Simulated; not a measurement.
**TiSiRu: a trial structure relaxed**

Where does TiSiRu go from the start given, structure listed in a database for this formula (Pnma, No. 62)?

Computed with an electronic-structure code (DFT PBE, scalar-relativistic, plane waves, PAW, unless a step's input says otherwise).

## Step 1: The structure to begin with

Symmetry: Pnma, No. 62, orthorhombic system. The conventional cell has a = 6.099 Å, b = 3.954 Å, c = 7.268 Å, α = 90.00°, β = 90.00°, γ = 90.00°. Around Ti (site symmetry m) lie 5 Si at 2.71 to 2.74 Å and 6 Ru at 2.79 to 2.95 Å. Si (site symmetry m) has 4 Ru at 2.40 to 2.43 Å and 5 Ti at 2.71 to 2.74 Å as nearest neighbours. Around Ru (site symmetry m) lie 4 Si at 2.40 to 2.43 Å.

Structure file:

```
CELL_PARAMETERS angstrom
6.09911 0.00000 0.00000
0.00000 3.95415 0.00000
0.00000 0.00000 7.26836
ATOMIC_POSITIONS crystal
Ti 0.98027 0.75000 0.81371
Ti 0.01973 0.25000 0.18629
Ti 0.48027 0.75000 0.68629
Ti 0.51973 0.25000 0.31371
Si 0.22414 0.75000 0.37584
Si 0.77586 0.25000 0.62416
Si 0.72414 0.75000 0.12416
Si 0.27586 0.25000 0.87584
Ru 0.83487 0.75000 0.44409
Ru 0.16513 0.25000 0.55591
Ru 0.33487 0.75000 0.05591
Ru 0.66513 0.25000 0.94409
```

## Step 2: Probe: one point at the start

File input.yaml:

```yaml
crystal:
  lattice:
    - [6.099111, 0.0, 0.0]
    - [0.0, 3.954151, 0.0]
    - [0.0, 0.0, 7.268358]
  atoms:
    - { symbol: Ti, position: [0.980272, 0.75, 0.813713] }
    - { symbol: Ti, position: [0.019728, 0.25, 0.186287] }
    - { symbol: Ti, position: [0.480272, 0.75, 0.686287] }
    - { symbol: Ti, position: [0.519728, 0.25, 0.313713] }
    - { symbol: Si, position: [0.224136, 0.75, 0.375841] }
    - { symbol: Si, position: [0.775864, 0.25, 0.624159] }
    - { symbol: Si, position: [0.724136, 0.75, 0.124159] }
    - { symbol: Si, position: [0.275864, 0.25, 0.875841] }
    - { symbol: Ru, position: [0.834873, 0.75, 0.444091] }
    - { symbol: Ru, position: [0.165127, 0.25, 0.555909] }
    - { symbol: Ru, position: [0.334873, 0.75, 0.055909] }
    - { symbol: Ru, position: [0.665127, 0.25, 0.944091] }
basis:
  ecutwfc: 420
kpoints:
  mp_grid: { grid: [4, 4, 4] }
hamiltonian:
  xc: pbe
scf:
  occupations: { method: gaussian, width: 0.1 }
  lower_state_search: "off"
output:
  forces: true
  stress: true
  eigenvalues: true
```

The run is started by

```console
$ dft run input.yaml --threads 1 --pin off --max-ram 2560MiB --backend cpu --events-out ev --progress --plain --runs-dir out
```

What it wrote, cut to the lines that bear on the results:

```text
[...]
SCF converged after 7 iterations
Free energy (F): -36066.392228 eV
[...]
E sigma→0 (E₀):  -36066.386040 eV
Entropy (-TS):   -0.012375 eV (-1.031 meV/atom)
Fermi energy:    15.721833 eV
[...]
--- Forces (eV/Å), atoms counted from 1 ---
  atom   1  Ti     0.05290197     0.00000000    -0.00783724
  atom   2  Ti    -0.05290197    -0.00000000     0.00783724
  atom   3  Ti     0.05290197     0.00000000     0.00783724
  atom   4  Ti    -0.05290197    -0.00000000    -0.00783724
  atom   5  Si    -0.03563384    -0.00000000    -0.03805119
  atom   6  Si     0.03563384     0.00000000     0.03805119
  atom   7  Si    -0.03563384    -0.00000000     0.03805119
  atom   8  Si     0.03563384     0.00000000    -0.03805119
[...]
--- Stress (GPa, compression-positive) ---
       -0.078796      -0.000000      -0.000000
       -0.000000      -0.892323       0.000000
       -0.000000       0.000000      -0.624676
  P = ⅓ Tr σ = -0.5319 GPa (-5.319 kbar)
--- Band table (eV; the first three rows and the last of 27) ---
[...]
```

It took 29 s on 1 thread of Arm Neoverse V1, shared host; peak memory 0.59 GiB.

Read-out: pressure -0.5 GPa, largest force 0.06 eV/Å, gap on this mesh none (metal). By this gap the next run takes a mesh of 6×10×6.

[end of part 1 of 2]
